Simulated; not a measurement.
**BaTe: further runs on a relaxed guess**

The task, for BaTe: repeat the electronic structure at other levels of theory.

Method: DFT PBE, scalar-relativistic, plane waves, PAW, unless a step names another level.

1 further run of the same task is left out (set aside as unsound or not needed).

## 1. Starting point

It takes space group P6_3/mmc (No. 194, hexagonal). Conventional cell: a = 4.849 Å, b = 4.849 Å, c = 8.607 Å, α = 90.00°, β = 90.00°, γ = 120.00°. Around Ba (site symmetry -6m2) lie 6 Te at 3.53 Å. Te (site symmetry -3m) has 6 Ba at 3.53 Å as nearest neighbours.

Coordinates:

```
Ba Te
1.0
     4.84902    0.00000    0.00000
    -2.42451    4.19938    0.00000
     0.00000    0.00000    8.60694
Ba Te
2 2
Direct
  0.66667 0.33333 0.75000
  0.33333 0.66667 0.25000
  0.00000 0.00000 0.00000
  0.00000 0.00000 0.50000
```

It is the end of an earlier relaxation with the same method, from a generated guess; it needn't be the stable form of this composition. At a tolerance of 0.02 Å it has space group P6_3/mmc (No. 194); it has 43.82 Å³/atom, an uncorrected energy of -1.75 eV/atom over the elements and, on its mesh, gap 1.37 eV.

## 2. The same geometry with r2SCAN

Contents of input.yaml:

```yaml
crystal:
  lattice:
    - [4.849024423, -2.9e-09, 0.0]
    - [-2.424512209, 4.1993783353, 0.0]
    - [0.0, 0.0, 8.6069377145]
  atoms:
    - { symbol: Ba, position: [0.6666666667, 0.3333333333, 0.75] }
    - { symbol: Ba, position: [0.3333333333, 0.6666666667, 0.25] }
    - { symbol: Te, position: [0.0, 0.0, 0.0] }
    - { symbol: Te, position: [0.0, 0.0, 0.5] }
basis:
  ecutwfc: 500
kpoints:
  mp_grid: { grid: [6, 6, 4] }
  band_path:
    path:
      - [[0.0, 0.0, 0.0], [0.5, 0.0, 0.0], [0.33333333, 0.33333333, 0.0], [0.0, 0.0, 0.0], [0.0, 0.0, 0.5], [0.5, 0.0, 0.5], [0.33333333, 0.33333333, 0.5], [0.0, 0.0, 0.5]]
      - [[0.5, 0.0, 0.5], [0.5, 0.0, 0.0]]
      - [[0.33333333, 0.33333333, 0.5], [0.33333333, 0.33333333, 0.0]]
    npoints: 14
hamiltonian:
  xc: r2scan
scf:
  occupations: { method: gaussian, width: 0.02 }
  n_extra_bands: 10
output:
  forces: true
  stress: true
  eigenvalues: true
  populations: true
  dos: { projected: true, de: 0.02, nscf_kmesh: { grid: [9, 9, 6] } }
  bader: true
```

Command:

```sh
dft run input.yaml --threads 1 --pin off --max-ram 2560MiB --backend cpu --events-out ev --progress --plain --runs-dir out
```

The log of the run:

```text
Warning: RAYON_NUM_THREADS=1 ignored (pool sized by the plan → 1); use --threads N
scf.n_extra_bands = 10 over 26 filled bands (N_el = 52.0): the run solves 36 bands
Engine: dft, x86_64-unknown-linux-gnu
Pseudopotentials: kind: paw
Pseudopotential: Ba, paw, valence charge 10, recommended cutoff 500 eV (meta_gga), Ba.paw
Pseudopotential: Te, paw, valence charge 16, recommended cutoff 500 eV (meta_gga), Te.paw
Functional definition: r2SCAN
  parameter k0 = 0.174
  parameter k1 = 0.065
  parameter a1 = 4.9479
  exchange = r2scan_x(k0 = k0, k1 = k1, a1 = a1)
  correlation = r2scan_c
Crystal: 4 atoms, lattice volume = 175.262 Å³
Basis set: ecut = 500 eV, 4441 PW (Γ), exchange–correlation on 144×144×256 points (64 copies of the dense FFT grid, shifted against one another)
Bands: 36, of which v1, the nominal top of the filled ones, is band 26 counted from 1 (25 counted from 0)
Symmetry: 24 space group operations
Space group: P63/mmc (ITA 194), of the structure as read, at distance tolerance 5.6e-5 Å
k-points: 21 of 144
Non-local potential: Ba, projectors of the file, l = 0: 3, l = 1: 2, l = 2: 2, l = 3: 2
Non-local potential: Te, projectors of the file, l = 0: 2, l = 1: 2, l = 2: 2, l = 3: 2
PAW form: soft (Blöchl's): semilocal exchange-correlation on the pseudo side does not see the compensation charge
PAW frozen core: Ba, regenerated for the run's functional (the file was generated under x = pbe(κ = 0.804, μ = 0.2195149727645171), c = pbe(β = 0.06672455060314922))
PAW frozen core: Te, regenerated for the run's functional (the file was generated under x = pbe(κ = 0.804, μ = 0.2195149727645171), c = pbe(β = 0.06672455060314922))
PAW one-centre angular grid: Ba, 302 points (default); XC on 160 Gauss nodes
PAW one-centre angular grid: Te, 590 points (default); XC on 160 Gauss nodes
Initial density: superposition of atomic densities (neutral atoms: chi_scale 0, normalization atom), corrected by the library's trained network
Initial wavefunctions: pseudopotential atomic-orbital guess
Functional: x = r2scan, c = r2scan; τ floored in thin density (d = 2e-4 eV/Å³)
SCF iter   1: F=—  HF=-25926.644107 eV  |F-HF|=—  |Δ(HF+E_count)|=         —  Δρ=3.41e-3  dr2=3.83e-2  dr2_τ=5.27e-3  ethr=1.77e-3  ⟨swp⟩=9.6  Hψ=3915  notcnv=0  defer=1
preconditioner: auto → Resta (q_TF=auto, 2.228 Å⁻¹)  ε∞=2.5  [insulator: Δε(μ)=1.739 eV  Ē_g=12.076 eV  σ=0.020 eV  W_gap=1.00  n_scr=36 (ndim 8)  ℏωp=14.8 eV  f_vac=0.049  D(μ)=0.00/eV (n_scr^D=0)  ε∞_Penn≈2.5]
SCF iter   2: F=—  HF=-25926.734047 eV  |F-HF|=—  |Δ(HF+E_count)|=   8.99e-2  Δρ=1.67e-3  dr2=7.59e-3  dr2_τ=3.75e-4  ethr=7.36e-5  ⟨swp⟩=3.2  Hψ=1538  notcnv=0  defer=75
SCF iter   3: F=—  HF=-25926.733271 eV  |F-HF|=—  |Δ(HF+E_count)|=   7.76e-4  Δρ=4.06e-4  dr2=1.85e-4  dr2_τ=2.57e-5  ethr=1.46e-5  ⟨swp⟩=3.0  Hψ=1284  notcnv=0  defer=75
SCF iter   4: F=—  HF=-25926.733451 eV  |F-HF|=—  |Δ(HF+E_count)|=   1.80e-4  Δρ=1.25e-4  dr2=2.49e-5  dr2_τ=8.47e-7  ethr=3.56e-7  ⟨swp⟩=2.0  Hψ=979  notcnv=0  defer=75
SCF iter   5: F=—  HF=-25926.733538 eV  |F-HF|=—  |Δ(HF+E_count)|=   8.75e-5  Δρ=2.15e-5  dr2=1.17e-6  dr2_τ=3.57e-8  ethr=4.80e-8  ⟨swp⟩=2.5  Hψ=1116  notcnv=0  defer=75
SCF iter   6: F=-25926.733539 eV  HF=-25926.733539 eV  |F-HF|=7.61e-8  |Δ(HF+E_count)|=   8.31e-7  Δρ=7.42e-6  dr2=8.01e-8  dr2_τ=7.59e-9  ethr=1.92e-10  ⟨swp⟩=12.0  Hψ=4278  notcnv=0
SCF 1 converged in 6 iterations: F = -25926.733539 eV  dr2 = 8.01e-8
NSCF: frozen V_eff on 129 k-points
NSCF: frozen V_eff on 48 k-points
SCF converged after 6 iterations
Free energy (F): -25926.733539 eV
Harris-Foulkes:  -25926.733539 eV  (|F-HF|=7.61e-8)
Internal energy: -25926.733539 eV  (E = F + TS)
E sigma→0 (E₀):  -25926.733539 eV
Fermi energy:    7.283809 eV
--- Per-component energies (eV) ---
  E_band       = -708.923462
  E_kinetic    = 698.312434
  E_local      = -3784.000258  (includes V_loc(G=0)·N_el)
  E_nonlocal   = -508.583666
  E_hartree    = 2116.850752
  E_xc         = -546.297054
  E_vxc        = -520.177997  (∫ρ·V_xc dr)
  E_paw        = -19877.368636  (= ΣΔE_a)
  E_vpaw       = -856.049869  (= ΣTr[D̂ρ^β])
  E_aug_tail   = -0.000077  (compensation charges beyond the density's cutoff)
  E_vtau       = 27.876430  (kinetic-family band-sum trace: ∫τ·v_τ [+ j·A + Jᵃ·Aᵃ] dr)
  E_ewald      = -4026.357576
  E_core_change = 0.710543  (= ΣΔE_core)
  E_smearing   = -0.000000  (= −TS)
  E_closure    = 0.000000  (closes the sum)
  Σ components = -25926.733539   (vs F -25926.733539, Δ=0.00e0)
--- Forces (eV/Å), atoms counted from 1 ---
  atom   1  Ba     0.00000000     0.00000000    -0.00000000
  atom   2  Ba    -0.00000000    -0.00000000     0.00000000
  atom   3  Te    -0.00000000    -0.00000000     0.00000000
  atom   4  Te    -0.00000000    -0.00000000     0.00000000
  max |Σ_I F_I| component: 1.16e-18 eV/Å
--- Stress (GPa, compression-positive) ---
       -0.041217       0.000000      -0.000000
        0.000000      -0.041217      -0.000000
       -0.000000      -0.000000       0.111918
  P = ⅓ Tr σ = 0.0098 GPa (0.098 kbar)
--- Band table (eV; the first three rows and the last of 21) ---
  k-point 0: bands = ["-29.4979", "-29.4979", "-29.4976", "-29.4976", "-29.4886", "-29.4886", "-29.4884", "-29.4884", "-29.4850", "-29.4832", "-21.8191", "-21.8102", "-6.9122", "-6.5733", "-6.5733", "-6.5707", "-6.5707", "-6.5420", "-3.7208", "-2.8914", "3.7028", "5.5143", "5.5143", "5.7873", "5.7873", "6.4569", "8.9210", "9.1886", "9.5691", "9.5691", "10.0221", "10.0221", "10.3381", "11.6929", "11.9707", "11.9707"]
  k-point 1: bands = ["-29.4978", "-29.4978", "-29.4976", "-29.4976", "-29.4886", "-29.4886", "-29.4884", "-29.4884", "-29.4847", "-29.4834", "-21.8178", "-21.8115", "-6.8651", "-6.6050", "-6.5729", "-6.5729", "-6.5711", "-6.5711", "-3.5997", "-3.0168", "3.9920", "5.5430", "5.5430", "5.7336", "5.7336", "5.8028", "9.3595", "9.5711", "9.8248", "9.8248", "10.2269", "10.2269", "10.3589", "10.9164", "11.4446", "11.4446"]
  k-point 2: bands = ["-29.4977", "-29.4977", "-29.4977", "-29.4977", "-29.4885", "-29.4885", "-29.4885", "-29.4885", "-29.4841", "-29.4841", "-21.8147", "-21.8147", "-6.7427", "-6.7427", "-6.5720", "-6.5720", "-6.5720", "-6.5720", "-3.3104", "-3.3104", "4.7701", "4.7701", "5.6261", "5.6261", "5.6261", "5.6261", "9.9642", "9.9642", "10.2524", "10.2524", "10.4567", "10.4567", "10.4567", "10.4567", "10.9392", "10.9392"]
  k-point 20: bands = ["-29.4978", "-29.4978", "-29.4977", "-29.4977", "-29.4884", "-29.4884", "-29.4884", "-29.4884", "-29.4839", "-29.4839", "-21.8014", "-21.8014", "-6.8212", "-6.8212", "-6.7165", "-6.7165", "-6.5609", "-6.5609", "-3.1725", "-3.1725", "4.3892", "4.3892", "5.1163", "5.1163", "5.2854", "5.2854", "9.5607", "9.5607", "10.5815", "10.5815", "11.4543", "11.4543", "11.8786", "11.8786", "12.3208", "12.3208"]
--- Löwdin populations: 4 sites ---
  site symbol       q [e]
     0     Ba      8.4244
     1     Ba      8.4244
     2     Te     17.2996
     3     Te     17.2996
  spilling = 0.010615 (of n_electrons = 52.000000)
--- Bader charges: 4 sites ---
  site symbol  charge [e]  shift [e]
     0     Ba      1.4139     0.0000
     1     Ba      1.4139     0.0000
     2     Te     -1.4139     0.0000
     3     Te     -1.4139     0.0000
  estimated error of the sums over rays = 3.3e-4 e
```

Wall time 64 s (1 thread of Intel Xeon Platinum 8488C (Sapphire Rapids), shared host); peak memory 1.1 GiB.

Site by site:

```csv
atom,Löwdin electrons,Bader charge (e),Bader volume (Å³)
Ba1,8.42,+1.41,31.3
Ba2,8.42,+1.41,31.3
Te3,17.30,-1.41,56.2
Te4,17.30,-1.41,56.2
```

The Löwdin counts miss 0.55 of the 52 electrons, which the atomic orbitals do not span, so they are no charges.

bands.tsv at the labelled points (eV, zero at the valence-band top; the bands nearest the gap):

| point | band 23 | band 24 | band 25 | band 26 | band 27 | band 28 | band 29 | band 30 |
| --- | --- | --- | --- | --- | --- | --- | --- | --- |
| Γ | -0.94 | -0.67 | -0.67 | 0.00 | 2.46 | 2.73 | 3.11 | 3.11 |
| M | -1.68 | -1.30 | -0.73 | -0.31 | 1.65 | 3.65 | 3.90 | 4.65 |
| K | -1.74 | -1.57 | -1.57 | -0.52 | 2.91 | 2.91 | 4.24 | 4.89 |
| Γ | -0.94 | -0.67 | -0.67 | 0.00 | 2.46 | 2.73 | 3.11 | 3.11 |
| A | -0.83 | -0.83 | -0.83 | -0.83 | 3.51 | 3.51 | 3.80 | 3.80 |
| L | -1.40 | -1.40 | -1.03 | -1.03 | 2.47 | 2.47 | 4.93 | 4.93 |
| H | -1.34 | -1.34 | -1.17 | -1.17 | 3.10 | 3.10 | 4.12 | 4.12 |
| A | -0.83 | -0.83 | -0.83 | -0.83 | 3.51 | 3.51 | 3.80 | 3.80 |
| L | -1.40 | -1.40 | -1.03 | -1.03 | 2.47 | 2.47 | 4.93 | 4.93 |
| M | -1.68 | -1.30 | -0.73 | -0.31 | 1.65 | 3.65 | 3.90 | 4.65 |
| H | -1.34 | -1.34 | -1.17 | -1.17 | 3.10 | 3.10 | 4.12 | 4.12 |
| K | -1.74 | -1.57 | -1.57 | -0.52 | 2.91 | 2.91 | 4.24 | 4.89 |

Highest filled and lowest empty level along the path:

```
distance (1/Å)  highest filled (eV)  lowest empty (eV)
          0.00                 0.00               2.46
          0.21                -0.11               2.45
          0.43                -0.23               1.92
          0.64                -0.30               1.68
          0.81                -0.32               1.69
          0.93                -0.39               1.95
          1.06                -0.48               2.40
          1.18                -0.52               2.91
          1.43                -0.40               2.17
          1.67                -0.21               2.11
          1.92                -0.04               2.54
          2.10                -0.07               2.53
          2.20                -0.51               2.84
          2.30                -0.77               3.12
          2.41                -0.83               3.51
          2.62                -0.87               3.08
          2.84                -0.95               2.59
          3.05                -1.02               2.47
          3.22                -1.04               2.49
          3.34                -1.09               2.67
          3.47                -1.15               2.94
          3.59                -1.17               3.10
          3.84                -1.09               2.73
          4.08                -0.94               2.75
          4.33                -0.84               3.42
          4.48                -1.00               2.38
          4.58                -0.88               2.08
          4.69                -0.54               1.81
          4.79                -0.32               1.66
          4.87                -1.18               3.09
          4.97                -0.88               3.01
          5.08                -0.62               2.94
          5.18                -0.52               2.91
```

Counts of states by energy window (eV from the valence-band top), total and by projection:

```
from  to  total  Ba 6s  Te 5p
  -2  -1   6.74   0.27   6.01
  -1   0   3.63   0.01   3.38
   0   1   0.00   0.00   0.00
   1   2   0.27   0.02   0.00
   2   3   2.30   0.20   0.07
   3   4   3.15   0.35   0.10
```

The solved bands begin to run out at 4.4 eV, so nothing above is shown.

Below -2 eV lie 42 or so more states.

## 3. A run with other settings

Contents of input.yaml:

```yaml
crystal:
  lattice:
    - [4.849024423, -2.9e-09, 0.0]
    - [-2.424512209, 4.1993783353, 0.0]
    - [0.0, 0.0, 8.6069377145]
  atoms:
    - { symbol: ba, position: [0.6666666667, 0.3333333333, 0.75] }
    - { symbol: Ba, position: [0.3333333333, 0.6666666667, 0.25] }
    - { symbol: Te, position: [0.0, 0.0, 0.0] }
    - { symbol: Te, position: [0.0, 0.0, 0.5] }
basis:
  ecutwfc: 500
kpoints:
  mp_grid: { grid: [6, 6, 4] }
hamiltonian:
  xc: r2scan
scf:
  occupations: { method: gaussian, width: 0.02 }
  max_iter: 50
output:
  forces: true
  eigenvalues: true
  stress: true
```

Command:

```sh
dft run input.yaml --threads 1 --pin off --max-ram 2560MiB --backend cpu --events-out ev --progress --plain --runs-dir out
```

The log of the run:

```text
Error: YAML parse error: error: line 7 column 17: `ba` is not an element symbol (H … Og, case-exact)
 --> <input>:7:17
  |
5 |     - [0.0, 0.0, 8.6069377145]
6 |   atoms:
7 |     - { symbol: ba, position: [0.6666666667, 0.3333333333, 0.75] }
  |                 ^ `ba` is not an element symbol (H … Og, case-exact)
8 |     - { symbol: Ba, position: [0.3333333333, 0.6666666667, 0.25] }
9 |     - { symbol: Te, position: [0.0, 0.0, 0.0] }
  |
```

It took 0.02 s on 1 thread of Intel Xeon Platinum 8488C (Sapphire Rapids), shared host; peak memory 0.028 GiB.

## 4. Diagnosis

The program refused the input before any cycle. It says: «line 7 column 17: `ba` is not an element symbol (H … Og, case-exact)»

One of the atoms is labelled with something that isn't a chemical symbol in the accepted spelling.

Fix: write the element's symbol correctly.

## 5. Seeking the band edges over the whole zone (r2SCAN)

Contents of input.yaml:

```yaml
crystal:
  lattice:
    - [4.849024423, -2.9e-09, 0.0]
    - [-2.424512209, 4.1993783353, 0.0]
    - [0.0, 0.0, 8.6069377145]
  atoms:
    - { symbol: Ba, position: [0.6666666667, 0.3333333333, 0.75] }
    - { symbol: Ba, position: [0.3333333333, 0.6666666667, 0.25] }
    - { symbol: Te, position: [0.0, 0.0, 0.0] }
    - { symbol: Te, position: [0.0, 0.0, 0.5] }
basis:
  ecutwfc: 500
kpoints:
  mp_grid: { grid: [6, 6, 4] }
  band_path: { path: [VBM, CBM], npoints: 2 }
hamiltonian:
  xc: r2scan
scf:
  occupations: { method: gaussian, width: 0.02 }
output:
  forces: false
  stress: false
  eigenvalues: true
checkpoint:
  read: start.run
  write: ck
  compress: false
  write_wavefunctions: false
  write_every: 100000
```

Command:

```sh
dft run input.yaml --threads 1 --pin off --max-ram 2560MiB --backend cpu --events-out ev --progress --plain --runs-dir out
```

The log of the run, cut to the lines that bear on the results:

```text
[...]
SCF converged after 3 iterations
Free energy (F): -25926.733539 eV
[...]
E sigma→0 (E₀):  -25926.733539 eV
Fermi energy:    7.283831 eV
[...]
--- Band table (eV; the first three rows and the last of 21) ---
[...]
```

Wall time 25 s (1 thread of Intel Xeon Platinum 8488C (Sapphire Rapids), shared host); peak memory 0.79 GiB.

start.run is the saved state of the run that this one goes on from.

(Continued in part 2 of 4.)
